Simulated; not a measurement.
# P: what a guessed cell relaxes into, part 3 of 4

The task: take a trial cell of P to zero force and stress.

DFT PBE, scalar-relativistic, plane waves, PAW. Earlier steps stand in the parts before.

## (6) A loose first relaxation (after the kick)

input.yaml reads:

```yaml
crystal:
  lattice:
    - [5.6663467333, 0.0, 0.0]
    - [-0.0714736418, 5.7480314319, 0.0]
    - [-1.2839723967, -1.4855210925, 12.0788339888]
  atoms:
    - { symbol: P, position: [0.8996310613, 0.1019099453, 0.3705368531] }
    - { symbol: P, position: [0.9024470801, 0.1066222129, 0.8715406421] }
    - { symbol: P, position: [0.8822234748, 0.0831827767, 0.1292684415] }
    - { symbol: P, position: [0.908541886, 0.1118875345, 0.6316092213] }
    - { symbol: P, position: [0.9301171922, 0.7970546275, 0.2398977522] }
    - { symbol: P, position: [0.9214000419, 0.8099027427, 0.7343411401] }
    - { symbol: P, position: [0.1974636523, 0.080248048, 0.2597954246] }
    - { symbol: P, position: [0.206263184, 0.0764299949, 0.7653347268] }
    - { symbol: P, position: [0.0896568751, 0.9292375361, 0.5003003334] }
    - { symbol: P, position: [0.0622555524, 0.9035245814, 0.9973754648] }
basis:
  ecutwfc: 420
kpoints:
  mp_grid: { grid: [4, 4, 2] }
hamiltonian:
  xc: pbe
scf:
  occupations: { method: gaussian, width: 0.1 }
  lower_state_search: "off"
output:
  forces: true
  stress: true
  eigenvalues: true
relax:
  adjacent_minimum: "off"
  f_tol: 0.04
  max_steps: 70
  cell: { stress_tol: 0.4 }
```

Run with:

```
dft run input.yaml --threads 1 --pin off --max-ram 2560MiB --backend cpu --events-out ev --progress --plain --runs-dir out
```

The log of the run:

```text
Warning: RAYON_NUM_THREADS=1 ignored (pool sized by the plan → 1); use --threads N
Engine: dft, x86_64-unknown-linux-gnu
Pseudopotentials: kind: paw
Pseudopotential: P, paw, valence charge 5, recommended cutoff 420 eV (normal), P.paw
Functional definition: PBE
  parameter kappa = 0.804
  parameter beta = 0.06672455060314922
  exchange = pbe_x(kappa = kappa, mu = beta*pi^2/3)
  correlation = pbe_c(beta = beta)
Crystal: 10 atoms, lattice volume = 393.412 Å³
Basis set: ecut = 420 eV, 7721 PW (Γ), exchange–correlation on 80×80×180 points (8 copies of the dense FFT grid, shifted against one another)
Bands: 35, of which v1, the nominal top of the filled ones, is band 25 counted from 1 (24 counted from 0)
Symmetry: 1 space group operations
Space group: P1 (ITA 1), of the structure as read, at distance tolerance 7.3e-5 Å
k-points: 20 of 32 (time reversal used)
Non-local potential: P, projectors of the file, l = 0: 2, l = 1: 2, l = 2: 2
PAW form: soft (Blöchl's): semilocal exchange-correlation on the pseudo side does not see the compensation charge
PAW one-centre angular grid: P, 110 points (default); XC on 64 Gauss nodes
Initial density: superposition of atomic densities (neutral atoms: chi_scale 0, normalization atom), corrected by the library's trained network
Initial wavefunctions: pseudopotential atomic-orbital guess
Functional: x = pbe(κ = 0.804, μ = 0.2195149727645171), c = pbe(β = 0.06672455060314922)
SCF iter   1: F=—  HF=-7554.033768 eV  |F-HF|=—  |Δ(HF+E_count)|=         —  Δρ=5.40e-3  dr2=2.33e-1  ethr=1.77e-3  ⟨swp⟩=8.8  Hψ=4333  notcnv=0  defer=4
preconditioner: auto → LDOS  [metal: Δε(μ)=0.017 eV  Ē_g=8.326 eV  σ=0.100 eV  W_gap=0.10  n_scr=48 (ndim 8)  ℏωp=13.2 eV  f_vac=0.231  D(μ)=10.71/eV (n_scr^D=66)  β→1.0]
SCF iter   2: F=—  HF=-7554.001594 eV  |F-HF|=—  |Δ(HF+E_count)|=   3.22e-2  Δρ=3.69e-3  dr2=1.19e-1  ethr=4.67e-4  ⟨swp⟩=2.8  Hψ=1425  notcnv=0  defer=54
SCF iter   3: F=—  HF=-7553.982561 eV  |F-HF|=—  |Δ(HF+E_count)|=   1.90e-2  Δρ=1.92e-3  dr2=4.52e-2  ethr=2.38e-4  ⟨swp⟩=2.4  Hψ=1235  notcnv=0  defer=54
SCF iter   4: F=—  HF=-7553.977524 eV  |F-HF|=—  |Δ(HF+E_count)|=   5.04e-3  Δρ=1.37e-3  dr2=2.09e-2  ethr=9.04e-5  ⟨swp⟩=2.1  Hψ=907  notcnv=0  defer=54
SCF iter   5: F=—  HF=-7553.973593 eV  |F-HF|=—  |Δ(HF+E_count)|=   3.93e-3  Δρ=7.06e-4  dr2=4.51e-3  ethr=4.18e-5  ⟨swp⟩=2.6  Hψ=1020  notcnv=0  defer=54
SCF iter   6: F=—  HF=-7553.972506 eV  |F-HF|=—  |Δ(HF+E_count)|=   1.09e-3  Δρ=2.21e-4  dr2=4.06e-4  ethr=9.02e-6  ⟨swp⟩=2.4  Hψ=1119  notcnv=0  defer=54
SCF iter   7: F=—  HF=-7553.972529 eV  |F-HF|=—  |Δ(HF+E_count)|=   2.33e-5  Δρ=5.56e-5  dr2=2.56e-5  ethr=8.13e-7  ⟨swp⟩=2.6  Hψ=1257  notcnv=0  defer=54
SCF iter   8: F=—  HF=-7553.972559 eV  |F-HF|=—  |Δ(HF+E_count)|=   3.01e-5  Δρ=2.38e-5  dr2=4.70e-6  ethr=5.11e-8  ⟨swp⟩=2.0  Hψ=1148  notcnv=0  defer=54
SCF iter   9: F=—  HF=-7553.972559 eV  |F-HF|=—  |Δ(HF+E_count)|=   9.93e-8  Δρ=8.80e-6  dr2=9.93e-7  ethr=9.40e-9  ⟨swp⟩=2.4  Hψ=1212  notcnv=0  defer=54
SCF iter  10: F=—  HF=-7553.972559 eV  |F-HF|=—  |Δ(HF+E_count)|=   4.22e-8  Δρ=4.22e-6  dr2=2.92e-7  ethr=1.99e-9  ⟨swp⟩=2.3  Hψ=1060  notcnv=0  defer=54
SCF iter  11: F=-7553.972559 eV  HF=-7553.972559 eV  |F-HF|=8.53e-8  |Δ(HF+E_count)|=   3.57e-8  Δρ=2.06e-6  dr2=9.94e-8  ethr=2.00e-10  ⟨swp⟩=14.2  Hψ=3997  notcnv=0
SCF 1 converged in 11 iterations: F = -7553.972559 eV  dr2 = 9.94e-8
relax step   1: F+E_penalty+E_count = -7553.97255878 eV  Δ(F+E_penalty+E_count) = +0.000e0 eV  max|allowed force component| = 1.610e-1 eV/Å  Δτ_max = 0.0000 Å  P = +0.326 GPa  Ω = 393.412 Å³  (11 SCF iters, dr2 threshold 1.00e-7 eV, accepted)
Crystal: 10 atoms, lattice volume = 395.415 Å³
Basis set: ecut = 420 eV, 7775 PW (Γ), exchange–correlation on 80×80×180 points (8 copies of the dense FFT grid, shifted against one another)
Initial density: handed on by an earlier stage of this run
Initial wavefunctions: those handed on with the density
iter 1 solved again at ethr=1.12e-5 eV; its pass at ethr=3.10e-3 eV (dr2=5.58e-3 eV) is discarded
SCF iter   1: F=—  HF=-7553.988843 eV  |F-HF|=—  |Δ(HF+E_count)|=         —  Δρ=1.28e-3  dr2=5.42e-3  ethr=1.12e-5  ⟨swp⟩=2.5  Hψ=4351  notcnv=0
preconditioner: auto → LDOS  [metal: Δε(μ)=0.015 eV  Ē_g=8.310 eV  σ=0.100 eV  W_gap=0.08  n_scr=48 (ndim 8)  ℏωp=13.2 eV  f_vac=0.236  D(μ)=10.37/eV (n_scr^D=58)  β→1.0]
SCF iter   2: F=—  HF=-7553.987992 eV  |F-HF|=—  |Δ(HF+E_count)|=   8.51e-4  Δρ=4.69e-4  dr2=1.60e-3  ethr=1.08e-5  ⟨swp⟩=2.0  Hψ=1106  notcnv=0
SCF iter   3: F=—  HF=-7553.987700 eV  |F-HF|=—  |Δ(HF+E_count)|=   2.92e-4  Δρ=1.66e-4  dr2=2.24e-4  ethr=3.21e-6  ⟨swp⟩=2.4  Hψ=1250  notcnv=0
SCF iter   4: F=—  HF=-7553.987691 eV  |F-HF|=—  |Δ(HF+E_count)|=   9.19e-6  Δρ=8.37e-5  dr2=8.71e-5  ethr=4.49e-7  ⟨swp⟩=2.8  Hψ=1315  notcnv=0
SCF iter   5: F=—  HF=-7553.987684 eV  |F-HF|=—  |Δ(HF+E_count)|=   6.30e-6  Δρ=6.35e-5  dr2=4.14e-5  ethr=1.74e-7  ⟨swp⟩=2.0  Hψ=1111  notcnv=0
SCF iter   6: F=—  HF=-7553.987677 eV  |F-HF|=—  |Δ(HF+E_count)|=   7.71e-6  Δρ=3.58e-5  dr2=1.37e-5  ethr=8.28e-8  ⟨swp⟩=2.5  Hψ=1017  notcnv=0
SCF iter   7: F=—  HF=-7553.987674 eV  |F-HF|=—  |Δ(HF+E_count)|=   2.44e-6  Δρ=1.64e-5  dr2=2.41e-6  ethr=2.74e-8  ⟨swp⟩=2.5  Hψ=1118  notcnv=0
SCF iter   8: F=-7553.987674 eV  HF=-7553.987674 eV  |F-HF|=3.52e-7  |Δ(HF+E_count)|=   1.51e-7  Δρ=7.14e-6  dr2=5.07e-7  ethr=2.00e-9  ⟨swp⟩=9.2  Hψ=3531  notcnv=0
SCF 2 converged in 8 iterations: F = -7553.987674 eV  dr2 = 5.07e-7
relax step   2: F+E_penalty+E_count = -7553.98767367 eV  Δ(F+E_penalty+E_count) = -1.511e-2 eV  max|allowed force component| = 9.411e-2 eV/Å  Δτ_max = 0.0413 Å  P = +0.098 GPa  Ω = 395.415 Å³  energy of the carried Pulay correction = -1.266e-4 eV  (8 SCF iters, dr2 threshold 1.00e-6 eV, accepted)
Crystal: 10 atoms, lattice volume = 395.654 Å³
Basis set: ecut = 420 eV, 7769 PW (Γ), exchange–correlation on 80×80×180 points (8 copies of the dense FFT grid, shifted against one another)
iter 1 solved again at ethr=1.34e-5 eV; its pass at ethr=3.10e-3 eV (dr2=6.70e-3 eV) is discarded
SCF iter   1: F=—  HF=-7553.990026 eV  |F-HF|=—  |Δ(HF+E_count)|=         —  Δρ=1.48e-3  dr2=6.74e-3  ethr=1.34e-5  ⟨swp⟩=2.2  Hψ=4353  notcnv=0
preconditioner: auto → LDOS  [metal: Δε(μ)=0.014 eV  Ē_g=8.296 eV  σ=0.100 eV  W_gap=0.08  n_scr=48 (ndim 8)  ℏωp=13.2 eV  f_vac=0.237  D(μ)=10.52/eV (n_scr^D=60)  β→1.0]
SCF iter   2: F=—  HF=-7553.989281 eV  |F-HF|=—  |Δ(HF+E_count)|=   7.44e-4  Δρ=5.53e-4  dr2=1.97e-3  ethr=1.34e-5  ⟨swp⟩=2.0  Hψ=1112  notcnv=0
SCF iter   3: F=—  HF=-7553.988872 eV  |F-HF|=—  |Δ(HF+E_count)|=   4.09e-4  Δρ=1.60e-4  dr2=2.42e-4  ethr=3.94e-6  ⟨swp⟩=2.0  Hψ=1116  notcnv=0
SCF iter   4: F=—  HF=-7553.988851 eV  |F-HF|=—  |Δ(HF+E_count)|=   2.19e-5  Δρ=5.93e-5  dr2=3.72e-5  ethr=4.84e-7  ⟨swp⟩=2.9  Hψ=1428  notcnv=0
SCF iter   5: F=—  HF=-7553.988849 eV  |F-HF|=—  |Δ(HF+E_count)|=   2.05e-6  Δρ=3.97e-5  dr2=1.70e-5  ethr=7.43e-8  ⟨swp⟩=2.2  Hψ=1119  notcnv=0
SCF iter   6: F=—  HF=-7553.988847 eV  |F-HF|=—  |Δ(HF+E_count)|=   1.38e-6  Δρ=2.59e-5  dr2=7.98e-6  ethr=3.41e-8  ⟨swp⟩=1.1  Hψ=730  notcnv=0
SCF iter   7: F=—  HF=-7553.988846 eV  |F-HF|=—  |Δ(HF+E_count)|=   1.49e-6  Δρ=1.35e-5  dr2=1.88e-6  ethr=1.60e-8  ⟨swp⟩=2.6  Hψ=1083  notcnv=0
SCF iter   8: F=-7553.988845 eV  HF=-7553.988845 eV  |F-HF|=1.76e-7  |Δ(HF+E_count)|=   3.25e-7  Δρ=5.64e-6  dr2=2.80e-7  ethr=1.11e-9  ⟨swp⟩=9.0  Hψ=3531  notcnv=0
SCF 3 converged in 8 iterations: F = -7553.988845 eV  dr2 = 2.80e-7
relax step   3: F+E_penalty+E_count = -7553.98884520 eV  Δ(F+E_penalty+E_count) = -1.172e-3 eV  max|allowed force component| = 8.206e-2 eV/Å  Δτ_max = 0.0519 Å  P = +0.007 GPa  Ω = 395.654 Å³  energy of the carried Pulay correction = -1.416e-4 eV  (8 SCF iters, dr2 threshold 5.54e-7 eV, accepted)
[... 14 lines left out ...]
relax step   4: F+E_penalty+E_count = -7553.99200537 eV  Δ(F+E_penalty+E_count) = -3.160e-3 eV  max|allowed force component| = 8.224e-2 eV/Å  Δτ_max = 0.0648 Å  P = +0.021 GPa  Ω = 404.126 Å³  energy of the carried Pulay correction = -6.696e-4 eV  (9 SCF iters, dr2 threshold 4.21e-7 eV, accepted)
[... 13 lines left out ...]
relax step   5: F+E_penalty+E_count = -7553.99405054 eV  Δ(F+E_penalty+E_count) = -2.045e-3 eV  max|allowed force component| = 8.034e-2 eV/Å  Δτ_max = 0.0200 Å  P = +0.000 GPa  Ω = 405.408 Å³  energy of the carried Pulay correction = -7.486e-4 eV  (8 SCF iters, dr2 threshold 4.23e-7 eV, accepted)
[... 12 lines left out ...]
relax step   6: F+E_penalty+E_count = -7553.99527115 eV  Δ(F+E_penalty+E_count) = -1.221e-3 eV  max|allowed force component| = 8.620e-2 eV/Å  Δτ_max = 0.0190 Å  P = -0.007 GPa  Ω = 406.461 Å³  energy of the carried Pulay correction = -8.132e-4 eV  (7 SCF iters, dr2 threshold 4.03e-7 eV, accepted)
[... 13 lines left out ...]
relax step   7: F+E_penalty+E_count = -7553.99789702 eV  Δ(F+E_penalty+E_count) = -2.626e-3 eV  max|allowed force component| = 9.311e-2 eV/Å  Δτ_max = 0.0802 Å  P = +0.010 GPa  Ω = 411.934 Å³  energy of the carried Pulay correction = -1.146e-3 eV  (8 SCF iters, dr2 threshold 4.64e-7 eV, accepted)
Crystal: 10 atoms, lattice volume = 408.009 Å³
Basis set: ecut = 420 eV, 7981 PW (Γ), exchange–correlation on 80×80×180 points (8 copies of the dense FFT grid, shifted against one another)
iter 1 solved again at ethr=1.32e-5 eV; its pass at ethr=3.10e-3 eV (dr2=6.62e-3 eV) is discarded
SCF iter   1: F=—  HF=-7554.001065 eV  |F-HF|=—  |Δ(HF+E_count)|=         —  Δρ=1.48e-3  dr2=6.60e-3  ethr=1.32e-5  ⟨swp⟩=2.1  Hψ=4334  notcnv=0
preconditioner: auto → LDOS  [metal: Δε(μ)=0.088 eV  Ē_g=8.308 eV  σ=0.100 eV  W_gap=0.46  n_scr=48 (ndim 8)  ℏωp=13.0 eV  f_vac=0.253  D(μ)=5.05/eV (n_scr^D=20)  β→1.0]
SCF iter   2: F=—  HF=-7554.000282 eV  |F-HF|=—  |Δ(HF+E_count)|=   7.83e-4  Δρ=5.22e-4  dr2=1.90e-3  ethr=1.32e-5  ⟨swp⟩=2.0  Hψ=1146  notcnv=0
SCF iter   3: F=—  HF=-7553.999829 eV  |F-HF|=—  |Δ(HF+E_count)|=   4.53e-4  Δρ=1.48e-4  dr2=1.89e-4  ethr=3.79e-6  ⟨swp⟩=2.0  Hψ=1138  notcnv=0
SCF iter   4: F=—  HF=-7553.999801 eV  |F-HF|=—  |Δ(HF+E_count)|=   2.87e-5  Δρ=3.97e-5  dr2=1.97e-5  ethr=3.79e-7  ⟨swp⟩=3.0  Hψ=1536  notcnv=0
SCF iter   5: F=—  HF=-7553.999799 eV  |F-HF|=—  |Δ(HF+E_count)|=   1.71e-6  Δρ=2.02e-5  dr2=5.58e-6  ethr=3.94e-8  ⟨swp⟩=2.0  Hψ=978  notcnv=0
SCF iter   6: F=—  HF=-7553.999798 eV  |F-HF|=—  |Δ(HF+E_count)|=   6.96e-7  Δρ=9.79e-6  dr2=1.17e-6  ethr=1.12e-8  ⟨swp⟩=2.0  Hψ=951  notcnv=0
SCF iter   7: F=-7553.999798 eV  HF=-7553.999798 eV  |F-HF|=1.22e-7  |Δ(HF+E_count)|=   1.98e-7  Δρ=4.10e-6  dr2=1.78e-7  ethr=1.08e-9  ⟨swp⟩=9.9  Hψ=3448  notcnv=0
SCF 8 converged in 7 iterations: F = -7553.999798 eV  dr2 = 1.78e-7
relax step   8: F+E_penalty+E_count = -7553.99979785 eV  Δ(F+E_penalty+E_count) = -1.901e-3 eV  max|allowed force component| = 5.912e-2 eV/Å  Δτ_max = 0.0350 Å  P = +0.021 GPa  Ω = 408.009 Å³  energy of the carried Pulay correction = -9.079e-4 eV  (7 SCF iters, dr2 threshold 5.42e-7 eV, accepted)
Crystal: 10 atoms, lattice volume = 405.978 Å³
Basis set: ecut = 420 eV, 7959 PW (Γ), exchange–correlation on 80×80×180 points (8 copies of the dense FFT grid, shifted against one another)
iter 1 solved again at ethr=6.01e-5 eV; its pass at ethr=3.10e-3 eV (dr2=3.01e-2 eV) is discarded
SCF iter   1: F=—  HF=-7554.000007 eV  |F-HF|=—  |Δ(HF+E_count)|=         —  Δρ=3.09e-3  dr2=2.97e-2  ethr=6.01e-5  ⟨swp⟩=2.0  Hψ=4548  notcnv=0
preconditioner: auto → LDOS  [insulator: Δε(μ)=0.220 eV  Ē_g=8.299 eV  σ=0.100 eV  W_gap=0.87  n_scr=48 (ndim 8)  ℏωp=13.0 eV  f_vac=0.250  D(μ)=1.07/eV (n_scr^D=2)  ε∞_Penn≈3.5  β→1.0]
SCF iter   2: F=—  HF=-7553.999038 eV  |F-HF|=—  |Δ(HF+E_count)|=   9.68e-4  Δρ=1.36e-3  dr2=1.71e-2  ethr=5.93e-5  ⟨swp⟩=2.0  Hψ=1150  notcnv=0
SCF iter   3: F=—  HF=-7553.995233 eV  |F-HF|=—  |Δ(HF+E_count)|=   3.81e-3  Δρ=5.97e-4  dr2=3.94e-3  ethr=3.42e-5  ⟨swp⟩=2.0  Hψ=1149  notcnv=0
SCF iter   4: F=—  HF=-7553.994320 eV  |F-HF|=—  |Δ(HF+E_count)|=   9.13e-4  Δρ=1.58e-4  dr2=2.71e-4  ethr=7.88e-6  ⟨swp⟩=2.0  Hψ=980  notcnv=0
SCF iter   5: F=—  HF=-7553.994263 eV  |F-HF|=—  |Δ(HF+E_count)|=   5.69e-5  Δρ=3.75e-5  dr2=1.76e-5  ethr=5.43e-7  ⟨swp⟩=2.3  Hψ=1268  notcnv=0
SCF iter   6: F=—  HF=-7553.994283 eV  |F-HF|=—  |Δ(HF+E_count)|=   2.03e-5  Δρ=1.74e-5  dr2=4.13e-6  ethr=3.51e-8  ⟨swp⟩=2.0  Hψ=1072  notcnv=0
Step cancelled. What follows is not a result of the run: it is the report of the last solve that finished, which converged after 7 SCF iterations.
Free energy (F): -7553.999798 eV
Harris-Foulkes:  -7553.999798 eV  (|F-HF|=1.22e-7)
Internal energy: -7553.975176 eV  (E = F + TS)
E sigma→0 (E₀):  -7553.987487 eV
Entropy (-TS):   -0.024622 eV (-2.462 meV/atom)
Fermi energy:    0.337982 eV
--- Per-component energies (eV) ---
  E_band       = -257.084209
  E_kinetic    = 688.107093
  E_local      = -2139.206810  (includes V_loc(G=0)·N_el)
  E_nonlocal   = 340.552194
  E_hartree    = 761.053237
  E_xc         = -604.534948
  E_vxc        = -593.145930  (∫ρ·V_xc dr)
  E_paw        = -5693.494167  (= ΣΔE_a)
  E_vpaw       = -75.498594  (= ΣTr[D̂ρ^β])
  E_aug_tail   = 0.000033  (compensation charges beyond the density's cutoff)
  E_ewald      = -906.451807
  E_smearing   = -0.024622  (= −TS)
  E_closure    = -0.000000  (closes the sum)
  Σ components = -7553.999798   (vs F -7553.999798, Δ=0.00e0)
--- Forces (eV/Å), atoms counted from 1 ---
  atom   1  P      0.00463654     0.02626899    -0.05912408
  atom   2  P     -0.00166290     0.03118208    -0.04314431
  atom   3  P     -0.00821820    -0.01600589     0.04843164
  atom   4  P     -0.02240597     0.01991783     0.02918350
  atom   5  P     -0.01330727     0.00855473     0.01894873
  atom   6  P      0.02031318    -0.00602501    -0.00341201
  atom   7  P     -0.02101145     0.01634302    -0.02125833
  atom   8  P     -0.01589583    -0.01423178     0.00486576
  atom   9  P      0.02528561    -0.05271477     0.05835213
  atom  10  P      0.03230437    -0.01334100    -0.03284199
  max |Σ_I F_I| component: 5.18e-5 eV/Å
--- Stress (GPa, compression-positive) ---
       -0.025042      -0.023242      -0.003684
       -0.023242       0.003934      -0.027243
       -0.003684      -0.027243       0.056214
  P = ⅓ Tr σ = 0.0117 GPa (0.117 kbar)
--- Band table (eV; the first three rows and the last of 20) ---
  k-point 0: bands = ["-14.3267", "-14.0416", "-12.1005", "-10.3900", "-9.9303", "-7.8727", "-7.8203", "-7.2825", "-6.7377", "-6.4891", "-4.4293", "-3.9874", "-3.3310", "-3.0886", "-2.8868", "-2.5738", "-2.4755", "-2.1087", "-1.9428", "-1.5653", "-1.1924", "-0.8142", "-0.6725", "-0.6520", "-0.4319", "1.1313", "2.4972", "2.6877", "3.0744", "3.1162", "3.2770", "3.3190", "3.4381", "3.5641", "3.5738"]
  k-point 1: bands = ["-14.2379", "-14.1638", "-11.6497", "-11.3975", "-8.4505", "-8.4269", "-7.8612", "-7.8319", "-6.7090", "-6.5728", "-4.0313", "-3.8068", "-2.9449", "-2.9159", "-2.8124", "-2.7733", "-2.6315", "-2.5564", "-1.6578", "-1.6454", "-1.4189", "-1.2227", "-0.7602", "-0.6340", "0.2142", "0.3959", "2.5048", "2.5414", "2.6676", "2.8150", "3.4826", "3.5340", "4.0614", "4.1574", "4.7525"]
  k-point 2: bands = ["-14.3195", "-14.0342", "-12.0957", "-10.3875", "-9.9258", "-7.9184", "-7.8683", "-7.3132", "-6.7923", "-6.4976", "-4.4641", "-4.0214", "-3.2830", "-3.1234", "-2.7598", "-2.6115", "-2.4184", "-2.1435", "-1.8133", "-1.3822", "-1.1863", "-0.8536", "-0.7208", "-0.5997", "-0.3624", "1.1511", "2.5835", "2.9380", "3.0449", "3.1607", "3.2985", "3.3696", "3.5272", "3.5875", "3.7899"]
  k-point 19: bands = ["-14.2079", "-14.1331", "-11.6306", "-11.3788", "-8.4565", "-8.4423", "-8.0224", "-7.9942", "-6.9084", "-6.7756", "-4.1739", "-3.9551", "-3.0180", "-2.8569", "-2.7824", "-2.6331", "-2.3727", "-2.3258", "-1.5113", "-1.3632", "-1.0100", "-0.9887", "-0.7550", "-0.6161", "0.3049", "0.4798", "2.9937", "3.1095", "3.4378", "3.6166", "3.8195", "3.8838", "4.0561", "4.0784", "4.3012"]
End of that report.
Error: SIGTERM received: cancelled by the caller after 6 completed SCF iterations
```

Run time: 3.3 min. Hardware: 1 thread of Intel Xeon Platinum 8259CL at 2.50GHz (Skylake/Cascade Lake), shared host.

It was stopped at the time limit.

(Part 3 of 4 ends here.)
